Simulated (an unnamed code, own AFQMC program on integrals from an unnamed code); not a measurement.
# NiGe+ (quartet): AFQMC on the coupled-cluster ladder, def2-TZVP

Aim: compute NiGe+ (quartet) with auxiliary-field quantum Monte Carlo on the same integrals as coupled cluster, and set the energies side by side.

Method: def2-TZVP, frozen cores; program: unnamed code, Gaussian basis, and an in-house AFQMC program on its integrals; all values are calculated.

Plan: PBE (unrestricted); CCSD(T) on UHF; r2SCAN (unrestricted); PBE0 (unrestricted); B3LYP (unrestricted); CCSDT(Q) on UHF; wB97M-V (unrestricted); CCSD(T) on UHF; B2PLYP (unrestricted); CCSD(T) on UHF; Phaseless AFQMC, CISD trial on UHF; Phaseless AFQMC, single-determinant trial on UHF; Free-projection AFQMC, CISD trial on UHF.

1 further run of the same task is left out (it didn't finish).

### 1 The system

The geometry is a PBE0/def2-TZVP stationary point (not a proven minimum). No spin-orbit coupling is included. The filled d shell of Ge may be among the frozen orbitals whatever the setting's name suggests; the logs give the count.

2 atoms, charge 1, spin multiplicity 4.

Atoms are counted from 1 here; the program's logs count them from 0.

Bond lengths: Ni1–Ge2 2.357 Å.

### 2 PBE (unrestricted)

Contents of in.yaml:

```yaml
crystal:
  periodic: [false, false, false]
  atoms:
    - {symbol: Ni, position_ang: [0.000000, 0.000000, 0.000000]}
    - {symbol: Ge, position_ang: [0.000000, 0.000000, 2.356800]}
basis:
  gaussian: {orbitals: def2-TZVP}
total_charge: 1
magnetization: {spin_polarized: true, initial_magnetization: 3}
hamiltonian: {xc: {name: PBE}}
output: {orbitals: {seedname: orbitals}}
```

Command:

```console
> dft run in.yaml --threads 1 --pin off --events-out ev --progress --plain --max-ram 5632MiB --backend cpu
```

Log:

```text
Functional definition: PBE
  name "PBE"
  cite "Perdew, Burke & Ernzerhof, Phys. Rev. Lett. 77, 3865 (1996) doi:10.1103/PhysRevLett.77.3865"
  parent pbe
  parameter kappa = 0.804
  parameter beta = 0.06672455060314922
  exchange = pbe_x(kappa = kappa, mu = beta*pi^2/3)
  correlation = pbe_c(beta = beta)
805 factors; their error is unknown
mean field evaluation 1: about -97457.3208 eV, gradient 1.9e2 eV
mean field evaluation 2: about -96373.8630 eV, gradient 4.7e2 eV
mean field evaluation 4: about -96563.9787 eV, gradient 3.2e2 eV
mean field evaluation 8: about -97487.4135 eV, gradient 8.5e1 eV
mean field evaluation 16: about -97537.8102 eV, gradient 6.0e-2 eV
mean field evaluation 32: about -97537.6364 eV, gradient 3.9e0 eV
mean field evaluation 64: about -97537.8104 eV, gradient 1.3e-6 eV
mean field evaluation 96: about -97537.8075 eV, gradient 2.6e-1 eV
mean field evaluation 128: about -97534.2389 eV, gradient 1.4e1 eV
mean field evaluation 160: about -97537.8051 eV, gradient 3.2e-1 eV
mean field evaluation 192: about -97537.8104 eV, gradient 6.7e-6 eV
mean field -97537.81040046 eV, -3584.4484187145 hartree, gradient 6.7e-6 eV, S^2 3.753003; 10 other end points of the search recorded, 0 dependent functions left out
reference -97537.81044010 eV, -3584.4484201712 hartree; 31, 28 occupied and 62, 65 virtual orbitals, 805 factors
Total energy: -97537.81044010 eV, -3584.4484201712 hartree
```

Wall time 25 s (1 thread of AMD EPYC 7R13 (Zen 3), shared host); peak memory 0.73 GiB.

From the report: ⟨S²⟩ of the determinant 3.753 (pure quartet: 3.75).

### 3 CCSD(T) on UHF

in.yaml: that of step 2 with these lines changed.

```diff
@@ -9,3 +9,2 @@
 magnetization: {spin_polarized: true, initial_magnetization: 3}
-hamiltonian: {xc: {name: PBE}}
-output: {orbitals: {seedname: orbitals}}
+correlation: {method: ccsd_t, electrons: outside_noble_gas, hamiltonian_folder: ham}
```

Command:

```console
> dft run in.yaml --threads 1 --pin off --events-out ev --progress --plain --max-ram 16896MiB --backend cuda --devices 0, --max-vram 18GiB
```

Log, shortened:

```text
Functional definition: HF
  name "HF"
  cite "Fock, Z. Phys. 61, 126 (1930) doi:10.1007/BF01340294"
  parent pbe
[...]
761 factors; integrals over basis functions are off by at most 1.1e-3 eV
[...]
mean field -97469.40921902 eV, -3581.9347216604 hartree, gradient 3.7e-6 eV, S^2 4.083508; 53 other end points of the search recorded, 0 dependent functions left out
determinant -97469.40921902 eV, -3581.9347216604 hartree, with singles and doubles -97478.29313184 eV, -3582.2611994348 hartree
determinant -97469.40865347 eV, -3581.9347008770 hartree, with singles and doubles -97478.28971054 eV, -3582.2610737045 hartree
determinant -97469.20930021 eV, -3581.9273747796 hartree, with singles and doubles -97478.01239286 eV, -3582.2508824677 hartree
determinant -97469.20863669 eV, -3581.9273503959 hartree, with singles and doubles -97478.03331329 eV, -3582.2516512795 hartree
[...]
determinant -97468.91598171 eV, -3581.9165955236 hartree, with singles and doubles -97478.82634130 eV, -3582.2807945211 hartree
determinant -97468.91057110 eV, -3581.9163966874 hartree, with singles and doubles -97478.82307767 eV, -3582.2806745848 hartree
determinant -97468.73137570 eV, -3581.9098113781 hartree, with singles and doubles -97478.49507135 eV, -3582.2686205752 hartree
determinant -97468.50328168 eV, -3581.9014290774 hartree, with singles and doubles -97478.79116444 eV, -3582.2795017953 hartree
23 core orbitals not correlated: weight in the atoms' cores, before any rotation towards them, 1.000 or more for the frozen orbitals, at most 0.000 for the correlated occupied ones
reference -97468.91598171 eV, -3581.9165955236 hartree; 8, 5 occupied and 62, 65 virtual orbitals, 761 factors
second order -10.45467288 eV of doubles, -0.00000000 eV of singles
cycle   1  -9.91035844 eV  change    1.2e-6 eV  update   4.7e-6
perturbative correction -0.43458931 eV, -0.0159708624 hartree
Total energy: -97479.26092945 eV, -3582.2967653411 hartree
```

It took 51 s on 1 × NVIDIA H100 80GB HBM3 with 1 thread of AMD EPYC 7R13 (Zen 3), shared host; peak host memory 0.89 GiB.

From the report: ⟨S²⟩ of the determinant 3.770 (pure quartet: 3.75); correlation -10.3449 eV; T1 0.043; largest double amplitude 0.06.

This run also writes the integrals to the folder ham.

### 4 r2SCAN (unrestricted)

in.yaml: that of step 3 with these lines changed.

```diff
@@ -9,2 +9,2 @@
 magnetization: {spin_polarized: true, initial_magnetization: 3}
-correlation: {method: ccsd_t, electrons: outside_noble_gas, hamiltonian_folder: ham}
+hamiltonian: {xc: {name: r2SCAN}}
```

Command:

```console
> dft run in.yaml --threads 1 --pin off --events-out ev --progress --plain --max-ram 5632MiB --backend cpu
```

Log, shortened:

```text
Functional definition: r2SCAN
  name "r2SCAN"
  cite "Furness, Kaplan, Ning, Perdew & Sun, J. Phys. Chem. Lett. 11, 8208 (2020) doi:10.1021/acs.jpclett.0c02405"
  cite "Furness, Kaplan, Ning, Perdew & Sun, J. Phys. Chem. Lett. 11, 9248 (2020) doi:10.1021/acs.jpclett.0c03077"
  parent r2scan
[...]
805 factors; their error is unknown
[...]
mean field -97551.90743768 eV, -3584.9664752771 hartree, gradient 6.4e-6 eV, S^2 3.757708; 10 other end points of the search recorded, 0 dependent functions left out
reference -97551.90745246 eV, -3584.9664758202 hartree; 31, 28 occupied and 62, 65 virtual orbitals, 805 factors
Total energy: -97551.90745246 eV, -3584.9664758202 hartree
```

It took 59 s on 1 thread of AMD EPYC 7R13 (Zen 3), shared host; peak memory 0.73 GiB.

From the report: ⟨S²⟩ of the determinant 3.758 (pure quartet: 3.75).

### 5 PBE0 (unrestricted)

in.yaml: that of step 4 with these lines changed.

```diff
@@ -9,2 +9,3 @@
 magnetization: {spin_polarized: true, initial_magnetization: 3}
-hamiltonian: {xc: {name: r2SCAN}}
+hamiltonian: {xc: {name: PBE0}}
+output: {orbitals: {seedname: orbitals}}
```

Same command.

Log, shortened:

```text
Functional definition: PBE0
  name "PBE0"
  cite "Adamo & Barone, J. Chem. Phys. 110, 6158 (1999) doi:10.1063/1.478522"
  cite "Perdew, Burke & Ernzerhof, Phys. Rev. Lett. 77, 3865 (1996) doi:10.1103/PhysRevLett.77.3865"
  parent pbe
[...]
761 factors; integrals over basis functions are off by at most 1.1e-3 eV
[...]
mean field -97539.09640526 eV, -3584.4956785193 hartree, gradient 4.0e-6 eV, S^2 3.759430; 4 other end points of the search recorded, 0 dependent functions left out
reference -97539.09643532 eV, -3584.4956796237 hartree; 31, 28 occupied and 62, 65 virtual orbitals, 761 factors
Total energy: -97539.09643532 eV, -3584.4956796237 hartree
```

Wall time 14 s (1 thread of AMD EPYC 7R13 (Zen 3), shared host); peak memory 0.73 GiB.

From the report: ⟨S²⟩ of the determinant 3.759 (pure quartet: 3.75).

### 6 B3LYP (unrestricted)

in.yaml: that of step 5 with these lines changed.

```diff
@@ -9,3 +9,2 @@
 magnetization: {spin_polarized: true, initial_magnetization: 3}
-hamiltonian: {xc: {name: PBE0}}
-output: {orbitals: {seedname: orbitals}}
+hamiltonian: {xc: {name: B3LYP}}
```

The command is unchanged.

Log, shortened:

```text
Functional definition: B3LYP
  name "B3LYP"
  cite "Stephens, Devlin, Chabalowski & Frisch, J. Phys. Chem. 98, 11623 (1994) doi:10.1021/j100096a001"
  cite "Becke, Phys. Rev. A 38, 3098 (1988) doi:10.1103/PhysRevA.38.3098"
  cite "Lee, Yang & Parr, Phys. Rev. B 37, 785 (1988) doi:10.1103/PhysRevB.37.785"
  cite "Vosko, Wilk & Nusair, Can. J. Phys. 58, 1200 (1980) doi:10.1139/p80-159"
[...]
761 factors; integrals over basis functions are off by at most 1.1e-3 eV
[...]
mean field -97555.21007761 eV, -3585.0878450560 hartree, gradient 5.8e-6 eV, S^2 3.755810; 5 other end points of the search recorded, 0 dependent functions left out
reference -97555.21027430 eV, -3585.0878522841 hartree; 31, 28 occupied and 62, 65 virtual orbitals, 761 factors
Total energy: -97555.21027430 eV, -3585.0878522841 hartree
```

It took 18 s on 1 thread of AMD EPYC 7R13 (Zen 3), shared host; peak memory 0.73 GiB.

From the report: ⟨S²⟩ of the determinant 3.756 (pure quartet: 3.75).

### 7 CCSDT(Q) on UHF

in.yaml: that of step 6 with these lines changed.

```diff
@@ -9,2 +9,2 @@
 magnetization: {spin_polarized: true, initial_magnetization: 3}
-hamiltonian: {xc: {name: B3LYP}}
+correlation: {method: ccsdt_q, electrons: outside_noble_gas}
```

Command:

```console
> dft run in.yaml --threads 1 --pin off --events-out ev --progress --plain --max-ram 16896MiB --backend cuda --devices 0, --max-vram 18GiB
```

Log, shortened:

```text
Functional definition: HF
  name "HF"
  cite "Fock, Z. Phys. 61, 126 (1930) doi:10.1007/BF01340294"
  parent pbe
[...]
1237 factors; integrals over basis functions are off by at most 2.0e-7 eV
[...]
mean field -97469.40925055 eV, -3581.9347228191 hartree, gradient 3.9e-6 eV, S^2 4.083510; 50 other end points of the search recorded, 0 dependent functions left out
determinant -97469.40925055 eV, -3581.9347228191 hartree, with singles and doubles -97478.29258956 eV, -3582.2611795067 hartree
determinant -97469.40868500 eV, -3581.9347020357 hartree, with singles and doubles -97478.28870051 eV, -3582.2610365866 hartree
determinant -97469.20933081 eV, -3581.9273759042 hartree, with singles and doubles -97478.00973637 eV, -3582.2507848436 hartree
determinant -97469.20866720 eV, -3581.9273515171 hartree, with singles and doubles -97478.03245812 eV, -3582.2516198525 hartree
[...]
determinant -97468.91602138 eV, -3581.9165969814 hartree, with singles and doubles -97478.82637344 eV, -3582.2807957023 hartree
determinant -97468.91061080 eV, -3581.9163981465 hartree, with singles and doubles -97478.82310984 eV, -3582.2806757673 hartree
determinant -97468.50331725 eV, -3581.9014303844 hartree, with singles and doubles -97478.79119505 eV, -3582.2795029203 hartree
23 core orbitals not correlated: weight in the atoms' cores, before any rotation towards them, 1.000 or more for the frozen orbitals, at most 0.000 for the correlated occupied ones
reference -97468.91602138 eV, -3581.9165969814 hartree; 8, 5 occupied and 62, 65 virtual orbitals, 1237 factors
second order -10.45467371 eV of doubles, -0.00000000 eV of singles
cycle   1  -9.18510752 eV  change     1.3e0 eV  update   1.7e-1
[...]
cycle   7  -10.40764540 eV  change   -9.2e-7 eV  update   6.7e-7
perturbative correction -0.03954516 eV, -0.0014532580 hartree
Total energy: -97479.36321194 eV, -3582.3005241533 hartree
```

It took 66 s on 1 × NVIDIA H100 80GB HBM3 with 1 thread of AMD EPYC 7R13 (Zen 3), shared host; peak host memory 1.3 GiB.

From the report: ⟨S²⟩ of the determinant 3.770 (pure quartet: 3.75); correlation -10.4472 eV; T1 0.061; largest double amplitude 0.10.

### 8 wB97M-V (unrestricted)

in.yaml: that of step 7 with these lines changed.

```diff
@@ -9,2 +9,3 @@
 magnetization: {spin_polarized: true, initial_magnetization: 3}
-correlation: {method: ccsdt_q, electrons: outside_noble_gas}
+hamiltonian: {xc: {name: wB97M-V}}
+output: {orbitals: {seedname: orbitals}}
```

Command:

```console
> dft run in.yaml --threads 1 --pin off --events-out ev --progress --plain --max-ram 5632MiB --backend cpu
```

Log, shortened:

```text
Functional definition: wB97M-V
  name "wB97M-V"
  cite "Mardirossian & Head-Gordon, J. Chem. Phys. 144, 214110 (2016) doi:10.1063/1.4952647"
  cite "Becke, J. Chem. Phys. 107, 8554 (1997) doi:10.1063/1.475007"
  cite "Vydrov & Van Voorhis, J. Chem. Phys. 133, 244103 (2010) doi:10.1063/1.3521275"
  # Of w^i u^j: cxij and so on, Table III.
[...]
  gx(w, u) = 1 - cx + cx01*u + cx10*w
  gss(w, u) = css00 + css04*u^4 + css10*w + css20*w^2 + css43*w^4*u^3
  gos(w, u) = cos00 + cos10*w + (cos20 + cos21*u)*w^2 + (cos60 + cos61*u)*w^6
[...]
      + integral(e_c_pw_mod_opposite_spin*gos(b97_w_opposite, b97_u_opposite)) + vv10(b, c)
761 factors; integrals over basis functions are off by at most 1.1e-3 eV
136 factors; integrals over basis functions are off by at most 8.2e-5 eV
[...]
mean field -97547.32207345 eV, -3584.7979662497 hartree, gradient 3.0e-6 eV, S^2 3.758287; 4 other end points of the search recorded, 0 dependent functions left out
reference -97547.32211105 eV, -3584.7979676313 hartree; 31, 28 occupied and 62, 65 virtual orbitals, 761 factors
Total energy: -97547.32211105 eV, -3584.7979676313 hartree
```

Run time: 39 s. Hardware: 1 thread of AMD EPYC 7R13 (Zen 3), shared host; peak memory 0.73 GiB.

From the report: ⟨S²⟩ of the determinant 3.758 (pure quartet: 3.75).

### 9 CCSD(T) on UHF

Contents of in.yaml:

```yaml
crystal:
  periodic: [false, false, false]
  atoms:
    - {symbol: Ni, position_ang: [0.000000, 0.000000, 0.000000]}
    - {symbol: Ge, position_ang: [0.000000, 0.000000, 2.356800]}
basis:
  gaussian: {orbitals: def2-TZVPP}
total_charge: 1
magnetization: {spin_polarized: true, initial_magnetization: 3}
correlation: {method: ccsd_t, electrons: outside_noble_gas}
```

Command:

```console
> dft run in.yaml --threads 1 --pin off --events-out ev --progress --plain --max-ram 16896MiB --backend cuda --devices 0, --max-vram 18GiB
```

Log, shortened:

```text
Functional definition: HF
  name "HF"
  cite "Fock, Z. Phys. 61, 126 (1930) doi:10.1007/BF01340294"
  parent pbe
[...]
777 factors; integrals over basis functions are off by at most 7.4e-4 eV
[...]
mean field -97469.48871624 eV, -3581.9376431295 hartree, gradient 6.5e-10 eV, S^2 4.089341; 35 other end points of the search recorded, 0 dependent functions left out
determinant -97469.48871624 eV, -3581.9376431295 hartree, with singles and doubles -97479.83750068 eV, -3582.3179539431 hartree
determinant -97469.48814009 eV, -3581.9376219562 hartree, with singles and doubles -97479.83183995 eV, -3582.3177459149 hartree
determinant -97469.28829788 eV, -3581.9302778905 hartree, with singles and doubles -97479.54126664 eV, -3582.3070675429 hartree
determinant -97469.28745203 eV, -3581.9302468061 hartree, with singles and doubles -97479.56499651 eV, -3582.3079395996 hartree
[...]
determinant -97469.48871624 eV, -3581.9376431295 hartree, with singles and doubles -97480.01817807 eV, -3582.3245937147 hartree
determinant -97468.96669228 eV, -3581.9184591027 hartree, with singles and doubles -97480.36165493 eV, -3582.3372162564 hartree
determinant -97468.96142848 eV, -3581.9182656617 hartree, with singles and doubles -97480.35864611 eV, -3582.3371056842 hartree
determinant -97468.55693330 eV, -3581.9034007381 hartree, with singles and doubles -97480.32474448 eV, -3582.3358598224 hartree
23 core orbitals not correlated: weight in the atoms' cores, before any rotation towards them, 1.000 or more for the frozen orbitals, at most 0.000 for the correlated occupied ones
reference -97468.96669228 eV, -3581.9184591027 hartree; 8, 5 occupied and 81, 84 virtual orbitals, 777 factors
second order -12.14928144 eV of doubles, -0.00000000 eV of singles
cycle   1  -11.39496896 eV  change   -6.3e-6 eV  update   4.4e-6
perturbative correction -0.54732414 eV, -0.0201137910 hartree
Total energy: -97480.90898537 eV, -3582.3573302792 hartree
```

It took 43 s on 1 × NVIDIA H100 80GB HBM3 with 1 thread of AMD EPYC 7R13 (Zen 3), shared host; peak host memory 0.89 GiB.

From the report: ⟨S²⟩ of the determinant 3.770 (pure quartet: 3.75); correlation -11.9423 eV; T1 0.040; largest double amplitude 0.06.

### 10 B2PLYP (unrestricted)

Contents of in.yaml:

```yaml
crystal:
  periodic: [false, false, false]
  atoms:
    - {symbol: Ni, position_ang: [0.000000, 0.000000, 0.000000]}
    - {symbol: Ge, position_ang: [0.000000, 0.000000, 2.356800]}
basis:
  gaussian: {orbitals: def2-TZVP}
total_charge: 1
magnetization: {spin_polarized: true, initial_magnetization: 3}
hamiltonian: {xc: {name: B2PLYP}}
correlation: {electrons: outside_noble_gas}
```

Command:

```console
> dft run in.yaml --threads 1 --pin off --events-out ev --progress --plain --max-ram 5632MiB --backend cpu
```

Log, shortened:

```text
Functional definition: B2PLYP
  name "B2PLYP"
  cite "Grimme, J. Chem. Phys. 124, 034108 (2006) doi:10.1063/1.2148954"
  cite "Becke, Phys. Rev. A 38, 3098 (1988) doi:10.1103/PhysRevA.38.3098"
  cite "Lee, Yang & Parr, Phys. Rev. B 37, 785 (1988) doi:10.1103/PhysRevB.37.785"
[...]
761 factors; integrals over basis functions are off by at most 1.1e-3 eV
[...]
mean field -97529.79325933 eV, -3584.1537942123 hartree, gradient 1.6e-6 eV, S^2 3.763388; 6 other end points of the search recorded, 0 dependent functions left out
23 core orbitals not correlated: weight in the atoms' cores, before any rotation towards them, 1.000 or more for the frozen orbitals, at most 0.000 for the correlated occupied ones
reference -97529.79338289 eV, -3584.1537987527 hartree; 8, 5 occupied and 62, 65 virtual orbitals, 761 factors
second order -13.34088913 eV of doubles, -0.00000000 eV of singles
Total energy: -97533.39542295 eV, -3584.2861712836 hartree
```

It took 30 s on 1 thread of AMD EPYC 7R13 (Zen 3), shared host; peak memory 0.73 GiB.

From the report: ⟨S²⟩ of the determinant 3.763 (pure quartet: 3.75).

### 11 CCSD(T) on UHF

Contents of in.yaml:

```yaml
crystal:
  periodic: [false, false, false]
  atoms:
    - {symbol: Ni, position_ang: [0.000000, 0.000000, 0.000000]}
    - {symbol: Ge, position_ang: [0.000000, 0.000000, 2.356800]}
basis:
  gaussian: {orbitals: "def2-QZVPP.json"}
total_charge: 1
magnetization: {spin_polarized: true, initial_magnetization: 3}
correlation: {method: ccsd_t, electrons: outside_noble_gas}
```

Command:

```console
> dft run in.yaml --threads 1 --pin off --events-out ev --progress --plain --max-ram 16896MiB --backend cuda --devices 0, --max-vram 18GiB
```

Log, shortened:

```text
Functional definition: HF
  name "HF"
  cite "Fock, Z. Phys. 61, 126 (1930) doi:10.1007/BF01340294"
  parent pbe
[...]
1299 factors; integrals over basis functions are off by at most 1.1e-3 eV
[...]
mean field -97471.51051839 eV, -3582.0119429881 hartree, gradient 3.9e-6 eV, S^2 4.094680; 42 other end points of the search recorded, 0 dependent functions left out
determinant -97471.51051839 eV, -3582.0119429881 hartree, with singles and doubles -97482.50334424 eV, -3582.4159218867 hartree
determinant -97471.51006423 eV, -3582.0119262981 hartree, with singles and doubles -97482.49833810 eV, -3582.4157379147 hartree
determinant -97471.31296746 eV, -3582.0046831251 hartree, with singles and doubles -97482.21482190 eV, -3582.4053188865 hartree
determinant -97471.31127261 eV, -3582.0046208406 hartree, with singles and doubles -97482.23652100 eV, -3582.4061163135 hartree
[...]
determinant -97471.51051839 eV, -3582.0119429881 hartree, with singles and doubles -97482.63996993 eV, -3582.4209427883 hartree
determinant -97470.97488725 eV, -3581.9922589069 hartree, with singles and doubles -97482.98861452 eV, -3582.4337552406 hartree
determinant -97470.96964829 eV, -3581.9920663786 hartree, with singles and doubles -97482.98563721 eV, -3582.4336458265 hartree
determinant -97470.57096152 eV, -3581.9774149099 hartree, with singles and doubles -97482.95126590 eV, -3582.4323827044 hartree
23 core orbitals not correlated: weight in the atoms' cores, before any rotation towards them, 1.000 or more for the frozen orbitals, at most 0.000 for the correlated occupied ones
reference -97470.97488726 eV, -3581.9922589069 hartree; 8, 5 occupied and 158, 161 virtual orbitals, 1299 factors
second order -12.87469486 eV of doubles, -0.00000000 eV of singles
cycle   1  -12.01372690 eV  change    3.6e-7 eV  update   5.7e-6
perturbative correction -0.64250448 eV, -0.0236116041 hartree
Total energy: -97483.63111863 eV, -3582.4573668313 hartree
```

Wall time 64 s (1 × NVIDIA H100 80GB HBM3 with 1 thread of AMD EPYC 7R13 (Zen 3), shared host); peak host memory 1.1 GiB.

From the report: ⟨S²⟩ of the determinant 3.771 (pure quartet: 3.75); correlation -12.6562 eV; T1 0.041; largest double amplitude 0.05.

[end of part 1 of 2]
